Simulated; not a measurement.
# FePt3: tests of the settings, part 2 of 4

This session on FePt3 sets out to see how the mixing preconditioner moves the results.

DFT PBE, scalar-relativistic, plane waves, PAW. Earlier steps stand in the parts before.

## (4) Mixing preconditioner set to kerker

Contents of input.yaml:

```yaml
crystal:
  lattice:
    - [3.864, 0.0, 0.0]
    - [0.0, 3.864, 0.0]
    - [0.0, 0.0, 3.864]
  atoms:
    - { symbol: Fe, position: [0.0, 0.0, 0.0], spin: 3.6 }
    - { symbol: Pt, position: [0.0, 0.5, 0.5], spin: 0.42 }
    - { symbol: Pt, position: [0.5, 0.0, 0.5], spin: 0.42 }
    - { symbol: Pt, position: [0.5, 0.5, 0.0], spin: 0.42 }
basis:
  ecutwfc: 420
kpoints:
  mp_grid: { grid: [12, 12, 12] }
hamiltonian:
  xc: pbe
scf:
  occupations: { method: gaussian, width: 0.1 }
  mixing: { preconditioner: kerker }
  max_iter: 120
  lower_state_search: "off"
  initial_density: { chi_scale: 0, normalization: atom }
output:
  forces: true
  stress: true
  eigenvalues: true
  populations: true
magnetization:
  spin_polarized: true
```

On the command line:

```sh
$ dft run input.yaml --threads 1 --pin off --max-ram 2560MiB --backend cpu --events-out ev --progress --plain --runs-dir out
```

Output:

```text
Warning: RAYON_NUM_THREADS=1 ignored (pool sized by the plan → 1); use --threads N
Engine: dft, x86_64-unknown-linux-gnu
Pseudopotentials: kind: paw
Pseudopotential: Fe, paw, valence charge 16, recommended cutoff 420 eV (normal), Fe.paw
Pseudopotential: Pt, paw, valence charge 18, recommended cutoff 420 eV (normal), Pt.paw
Functional definition: PBE
  parameter kappa = 0.804
  parameter beta = 0.06672455060314922
  exchange = pbe_x(kappa = kappa, mu = beta*pi^2/3)
  correlation = pbe_c(beta = beta)
Crystal: 4 atoms, lattice volume = 57.691 Å³
Basis set: ecut = 420 eV, 1141 PW (Γ), exchange–correlation on 54×54×54 points (8 copies of the dense FFT grid, shifted against one another)
Bands: 45, of which v1, the nominal top of the filled ones, is band 35 counted from 1 (34 counted from 0)
Symmetry: 48 space group operations
Space group: Pm-3m (ITA 221), of the structure as read, at distance tolerance 3.9e-5 Å
Magnetic group: BNS 221.92 (UNI 1594), of the structure as read, at distance tolerance 3.9e-5 Å
k-points: 84 of 1728
Non-local potential: Fe, projectors of the file, l = 0: 3, l = 1: 2, l = 2: 3, l = 3: 1
Non-local potential: Pt, projectors of the file, l = 0: 3, l = 1: 2, l = 2: 2, l = 3: 1
PAW form: soft (Blöchl's): semilocal exchange-correlation on the pseudo side does not see the compensation charge
PAW one-centre angular grid: Fe, 590 points (default); XC on 64 Gauss nodes
PAW one-centre angular grid: Pt, 590 points (default); XC on 64 Gauss nodes
Initial density: superposition of atomic densities (neutral atoms: chi_scale 0, normalization atom)
Starting moments: Σ|m| = 4.86 μB on 4 of 4 sites
Initial wavefunctions: pseudopotential atomic-orbital guess
Functional: x = pbe(κ = 0.804, μ = 0.2195149727645171), c = pbe(β = 0.06672455060314922)
spin=Collinear: Kerker preconditioning applied to the charge; magnetization (m = ρ↑ − ρ↓) channel mixes plain (no charge-response kernel on spin).
SCF iter   1: F=—  HF=-42054.195311 eV  |F-HF|=—  |Δ(HF+E_count)|=         —  Δρ=2.18e-1 (↑7.81e-2 ↓2.18e-1)  dr2=5.55e1  dr2_m=5.15e0  M=2.500 μB ∫|m|=2.563 μB  β_m=0.30  ethr=3.10e-3  ⟨swp⟩=5.7  Hψ=24586  notcnv=0  defer=57
SCF iter   2: F=—  HF=-42053.246989 eV  |F-HF|=—  |Δ(HF+E_count)|=   9.48e-1  Δρ=1.43e-1 (↑1.06e-1 ↓1.43e-1)  dr2=3.16e1  dr2_m=3.71e-1  M=4.071 μB ∫|m|=4.115 μB  β_m=0.30  ethr=3.10e-3  ⟨swp⟩=3.2  Hψ=16602  notcnv=0  defer=501
SCF iter   3: F=—  HF=-42050.498321 eV  |F-HF|=—  |Δ(HF+E_count)|=    2.75e0  Δρ=3.63e-2 (↑2.18e-2 ↓3.63e-2)  dr2=1.37e0  dr2_m=7.81e-2  M=4.082 μB ∫|m|=4.141 μB  β_m=0.30  ethr=3.10e-3  ⟨swp⟩=3.0  Hψ=15780  notcnv=0  defer=605
SCF iter   4: F=—  HF=-42050.344670 eV  |F-HF|=—  |Δ(HF+E_count)|=   1.54e-1  Δρ=4.65e-2 (↑2.88e-2 ↓4.65e-2)  dr2=3.41e0  dr2_m=5.85e-2  M=3.543 μB ∫|m|=3.655 μB  β_m=0.30  ethr=1.96e-3  ⟨swp⟩=2.4  Hψ=14831  notcnv=0  defer=520
SCF iter   5: F=—  HF=-42050.372494 eV  |F-HF|=—  |Δ(HF+E_count)|=   2.78e-2  Δρ=7.23e-2 (↑1.18e-2 ↓7.23e-2)  dr2=3.45e0  dr2_m=7.67e-1  M=4.460 μB ∫|m|=4.552 μB  β_m=0.30  ethr=1.96e-3  ⟨swp⟩=2.3  Hψ=12548  notcnv=0  defer=508
SCF iter   6: F=—  HF=-42050.242237 eV  |F-HF|=—  |Δ(HF+E_count)|=   1.30e-1  Δρ=1.21e-2 (↑1.21e-2 ↓8.01e-3)  dr2=1.73e-1  dr2_m=2.44e-2  M=4.115 μB ∫|m|=4.223 μB  β_m=1.00  ethr=1.96e-3  ⟨swp⟩=2.0  Hψ=9673  notcnv=0  defer=509
SCF iter   7: F=—  HF=-42050.254575 eV  |F-HF|=—  |Δ(HF+E_count)|=   1.23e-2  Δρ=2.51e-2 (↑6.97e-3 ↓2.51e-2)  dr2=3.40e-1  dr2_m=1.21e-1  M=4.408 μB ∫|m|=4.542 μB  β_m=1.00  ethr=2.47e-4  ⟨swp⟩=2.2  Hψ=9971  notcnv=0  defer=517
SCF iter   8: F=—  HF=-42050.245406 eV  |F-HF|=—  |Δ(HF+E_count)|=   9.17e-3  Δρ=1.68e-2 (↑9.39e-3 ↓1.68e-2)  dr2=5.22e-1  dr2_m=8.38e-3  M=4.475 μB ∫|m|=4.620 μB  β_m=0.30  ethr=2.47e-4  ⟨swp⟩=1.1  Hψ=7268  notcnv=0  defer=513
SCF iter   9: F=—  HF=-42050.249685 eV  |F-HF|=—  |Δ(HF+E_count)|=   4.28e-3  Δρ=8.57e-3 (↑7.78e-3 ↓8.57e-3)  dr2=1.99e-1  dr2_m=3.39e-4  M=4.439 μB ∫|m|=4.587 μB  β_m=1.00  ethr=2.47e-4  ⟨swp⟩=1.0  Hψ=7366  notcnv=0  defer=513
SCF iter  10: F=—  HF=-42050.249394 eV  |F-HF|=—  |Δ(HF+E_count)|=   2.92e-4  Δρ=5.42e-3 (↑5.06e-3 ↓5.42e-3)  dr2=2.27e-4  dr2_m=1.45e-2  M=4.354 μB ∫|m|=4.509 μB  β_m=0.30  ethr=2.47e-4  ⟨swp⟩=1.5  Hψ=7912  notcnv=0  defer=512
SCF iter  11: F=—  HF=-42050.255683 eV  |F-HF|=—  |Δ(HF+E_count)|=   6.29e-3  Δρ=3.90e-3 (↑3.55e-3 ↓3.90e-3)  dr2=1.67e-4  dr2_m=7.28e-3  M=4.357 μB ∫|m|=4.513 μB  β_m=0.30  ethr=3.25e-7  ⟨swp⟩=2.0  Hψ=12628  notcnv=0  defer=508
SCF iter  12: F=—  HF=-42050.259173 eV  |F-HF|=—  |Δ(HF+E_count)|=   3.49e-3  Δρ=2.87e-3 (↑2.87e-3 ↓9.80e-4)  dr2=2.28e-3  dr2_m=1.92e-3  M=4.373 μB ∫|m|=4.529 μB  β_m=0.30  ethr=2.38e-7  ⟨swp⟩=2.0  Hψ=12959  notcnv=0  defer=508
SCF iter  13: F=—  HF=-42050.260709 eV  |F-HF|=—  |Δ(HF+E_count)|=   1.54e-3  Δρ=2.15e-3 (↑2.15e-3 ↓4.82e-4)  dr2=2.79e-3  dr2_m=8.09e-4  M=4.377 μB ∫|m|=4.534 μB  β_m=0.30  ethr=2.38e-7  ⟨swp⟩=2.0  Hψ=10987  notcnv=0  defer=508
Mixer restart at iter 13: flushing history
spin-set hold released at iteration 13 (site moments contracting): the magnetisation degrees of freedom join the quasi-Newton model from the next iteration; the mixer history was flushed
SCF iter  14: F=—  HF=-42050.261665 eV  |F-HF|=—  |Δ(HF+E_count)|=   9.56e-4  Δρ=3.91e-3 (↑9.97e-4 ↓3.91e-3)  dr2=5.84e-3  dr2_m=3.10e-3  M=4.350 μB ∫|m|=4.508 μB  β_m=0.17  ethr=2.38e-7  ⟨swp⟩=2.0  Hψ=12378  notcnv=0  defer=508  recentre
SCF iter  15: F=—  HF=-42050.261361 eV  |F-HF|=—  |Δ(HF+E_count)|=   3.04e-4  Δρ=1.66e-3 (↑1.66e-3 ↓4.89e-4)  dr2=1.38e-3  dr2_m=5.47e-4  M=4.375 μB ∫|m|=4.532 μB  β_m=0.08  ethr=2.38e-7  ⟨swp⟩=2.0  Hψ=12552  notcnv=0  defer=508
SCF iter  16: F=—  HF=-42050.261858 eV  |F-HF|=—  |Δ(HF+E_count)|=   4.98e-4  Δρ=1.02e-3 (↑1.02e-3 ↓9.98e-4)  dr2=1.55e-5  dr2_m=5.30e-4  M=4.369 μB ∫|m|=4.527 μB  β_m=0.30  ethr=2.38e-7  ⟨swp⟩=2.0  Hψ=11016  notcnv=0  defer=506
SCF iter  17: F=—  HF=-42050.262372 eV  |F-HF|=—  |Δ(HF+E_count)|=   5.13e-4  Δρ=2.99e-4 (↑1.93e-4 ↓2.99e-4)  dr2=7.72e-6  dr2_m=2.90e-5  M=4.371 μB ∫|m|=4.531 μB  β_m=0.69  ethr=2.21e-8  ⟨swp⟩=2.1  Hψ=12853  notcnv=0  defer=506
SCF iter  18: F=—  HF=-42050.262408 eV  |F-HF|=—  |Δ(HF+E_count)|=   3.69e-5  Δρ=1.22e-4 (↑3.96e-5 ↓1.22e-4)  dr2=1.14e-5  dr2_m=1.83e-6  M=4.374 μB ∫|m|=4.535 μB  β_m=0.84  ethr=1.10e-8  ⟨swp⟩=2.0  Hψ=12480  notcnv=0  defer=506
SCF iter  19: F=—  HF=-42050.262409 eV  |F-HF|=—  |Δ(HF+E_count)|=   6.62e-7  Δρ=1.17e-4 (↑2.90e-5 ↓1.17e-4)  dr2=1.27e-5  dr2_m=1.29e-6  M=4.375 μB ∫|m|=4.535 μB  β_m=0.92  ethr=1.10e-8  ⟨swp⟩=1.0  Hψ=7064  notcnv=0  defer=506
SCF iter  20: F=—  HF=-42050.262409 eV  |F-HF|=—  |Δ(HF+E_count)|=   5.61e-7  Δρ=2.79e-6 (↑2.41e-6 ↓2.79e-6)  dr2=8.12e-9  dr2_m=6.83e-10  M=4.374 μB ∫|m|=4.535 μB  β_m=0.93  ethr=1.10e-8  ⟨swp⟩=1.1  Hψ=7082  notcnv=0  defer=506
SCF iter  21: F=-42050.262408 eV  HF=-42050.262409 eV  |F-HF|=1.37e-8  |Δ(HF+E_count)|=  6.77e-10  Δρ=4.24e-6 (↑9.06e-7 ↓4.24e-6)  dr2=1.61e-8  dr2_m=1.86e-9  M=4.374 μB ∫|m|=4.535 μB  ethr=1.16e-11  ⟨swp⟩=6.7  Hψ=28141  notcnv=0
SCF 1 converged in 21 iterations: F = -42050.262408 eV  dr2 = 1.61e-8
SCF converged after 21 iterations
Magnetization: 4.3742 μB (37.1871 up, 32.8129 down)
Absolute magnetization: 4.5354 μB (∫|ρ↑−ρ↓|, with the PAW one-centre terms)
Spin contamination: 0.0988 ħ² per cell (⟨S²⟩ above its minimum at these occupations)
Per-site moments (μB) at R_I (Å): [(3.26905951587049, 1.127057498533238), (0.3838935461657491, 1.127057498533238), (0.3838935461657486, 1.127057498533238), (0.38389354616574944, 1.127057498533238)]
Free energy (F): -42050.262408 eV
Harris-Foulkes:  -42050.262409 eV  (|F-HF|=1.37e-8)
Internal energy: -42050.242678 eV  (E = F + TS)
E sigma→0 (E₀):  -42050.252543 eV
Entropy (-TS):   -0.019731 eV (-4.933 meV/atom)
Fermi energy:    22.307421 eV
--- Per-component energies (eV) ---
  E_band       = -622.942957
  E_kinetic    = 2260.406200
  E_local      = -6564.657005  (includes V_loc(G=0)·N_el)
  E_nonlocal   = 822.198910
  E_hartree    = 2543.943447
  E_xc         = -903.824668
  E_vxc        = -1061.122463  (∫ρ·V_xc dr)
  E_paw        = -29730.518605  (= ΣΔE_a)
  E_vpaw       = -1167.654087  (= ΣTr[D̂ρ^β])
  E_aug_tail   = 0.001453  (compensation charges beyond the density's cutoff)
  E_ewald      = -10477.792411
  E_smearing   = -0.019731  (= −TS)
  E_closure    = 0.000000  (closes the sum)
  Σ components = -42050.262408   (vs F -42050.262408, Δ=0.00e0)
--- Forces (eV/Å), atoms counted from 1 ---
  atom   1  Fe    -0.00000000     0.00000000    -0.00000000
  atom   2  Pt     0.00000000     0.00000000    -0.00000000
  atom   3  Pt     0.00000000    -0.00000000    -0.00000000
  atom   4  Pt     0.00000000     0.00000000     0.00000000
  max |Σ_I F_I| component: 7.94e-29 eV/Å
--- Stress (GPa, compression-positive) ---
        9.202462      -0.000000       0.000000
        0.000000       9.202462       0.000000
        0.000000       0.000000       9.202462
  P = ⅓ Tr σ = 9.2025 GPa (92.025 kbar)
--- Band table (eV; the first three rows and the last of 168) ---
  k-point 0 ↑: bands = ["-76.4676", "-76.4262", "-76.4262", "-67.3432", "-33.3774", "-33.3774", "-33.3774", "-30.8980", "-30.8980", "-30.8980", "-30.6538", "-30.6538", "-30.6538", "-30.5272", "-30.5272", "-30.5272", "12.0870", "14.8349", "15.4642", "15.4642", "15.6883", "15.6883", "15.6883", "18.3848", "18.3848", "18.3848", "19.8216", "19.8216", "21.2593", "21.2593", "21.2593", "21.4198", "21.4198", "22.2277", "22.7233", "22.7233", "22.7233", "23.8213", "23.8213", "23.8213", "30.6969", "30.6969", "31.9425", "33.0839", "33.0839"]
  k-point 1 ↑: bands = ["-76.4669", "-76.4268", "-76.4262", "-67.3432", "-33.3772", "-33.3772", "-33.3772", "-30.8946", "-30.8946", "-30.8923", "-30.6547", "-30.6547", "-30.6540", "-30.5340", "-30.5299", "-30.5299", "12.1797", "14.8959", "15.4936", "15.5352", "15.7225", "15.7427", "15.7427", "18.3349", "18.4229", "18.4229", "19.7766", "19.8342", "21.0473", "21.0473", "21.2546", "21.3203", "21.3998", "22.1433", "22.2986", "22.2986", "22.7235", "23.3766", "24.4096", "24.4096", "30.6537", "30.7875", "32.1285", "33.1504", "33.1504"]
  k-point 2 ↑: bands = ["-76.4651", "-76.4286", "-76.4262", "-67.3432", "-33.3769", "-33.3769", "-33.3767", "-30.8849", "-30.8849", "-30.8752", "-30.6577", "-30.6577", "-30.6547", "-30.5540", "-30.5374", "-30.5374", "12.4530", "15.0699", "15.5736", "15.7411", "15.8228", "15.9050", "15.9050", "18.1917", "18.5369", "18.5369", "19.6478", "19.8699", "20.4754", "20.4754", "21.0334", "21.2423", "21.3330", "21.7397", "21.7397", "21.9077", "22.3490", "22.7242", "25.4185", "25.4185", "30.4897", "30.5327", "33.1228", "33.1228", "33.2332"]
  k-point 83 ↓: bands = ["-76.2088", "-76.2088", "-76.2088", "-63.6110", "-30.7655", "-30.5810", "-30.5810", "-30.5810", "-30.2870", "-30.2870", "-30.2401", "-30.2401", "-30.2401", "-29.7050", "-29.7050", "-29.7050", "15.3203", "15.3434", "15.3434", "15.3434", "18.3507", "18.3507", "18.3507", "19.2429", "19.2429", "19.2429", "20.0048", "20.0048", "21.5615", "21.5615", "21.5615", "21.7645", "22.5616", "22.5616", "22.5616", "23.1239", "23.1239", "23.1239", "23.3679", "23.3679", "28.0324", "28.0324", "28.0324", "29.8727", "37.0171"]
--- Löwdin populations: 4 sites ---
  site symbol       q [e]    m [muB]
     0     Fe     15.4282     3.2237
     1     Pt     17.9593     0.4096
     2     Pt     17.9593     0.4096
     3     Pt     17.9593     0.4096
  spilling = 0.009914 (of n_electrons = 70.000000)
```

It took 43 s on 1 thread of Intel Xeon at 2.70GHz, shared host; peak memory 0.57 GiB.

This run gives -10512.5631 eV/atom at zero smearing, pressure 9.20 GPa and no gap on the mesh. Site moments in spheres: Fe +3.27, Pt +0.38 (×3) μB; cell moment 4.37 μB.

[end of part 2 of 4]
